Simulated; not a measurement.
Sn3Se: equation of state with LDA

Crystal: Sn3Se.

```
Sn Se
1.0
     4.74188    0.00000    0.00000
     0.00000    4.74188    0.00000
     0.00000    0.00000    4.74188
Sn Se
3 1
Direct
  0.50000 0.50000 0.00000
  0.50000 0.00000 0.50000
  0.00000 0.50000 0.50000
  0.00000 0.00000 0.00000
```

The cell comes from a database or a generator and needn't be the stable form of this composition.

| Property | Result |
| --- | --- |
| Program | unnamed code |
| Task | equation of state |
| Functional | LDA |
| Potentials or basis | built-in PAW |
| Cutoff | 420 eV |
| Density cutoff | 1680 eV |
| k mesh | 6 × 6 × 6 |
| Occupations | fermi-dirac, width 0.05 eV |
| Spin | no spin polarisation |

| Property | Result |
| --- | --- |
| Equilibrium volume | 24.63 Å³/atom (rough: see the caveat) |
| Bulk modulus | 59 GPa (rough) |

Energy against volume, from the lowest point:
```
volume (Å³/atom)  energy (meV/atom)
          25.056               0.00
          25.590               5.10
          26.123              13.63
          26.656              25.24
          27.189              39.58
          27.722              56.35
          28.255              75.25
```

All runs of the series together: 24 s on 2 threads of Arm Neoverse V1, on a shared host.

Caveat: the minimum lies near or beyond the end of the volumes run.
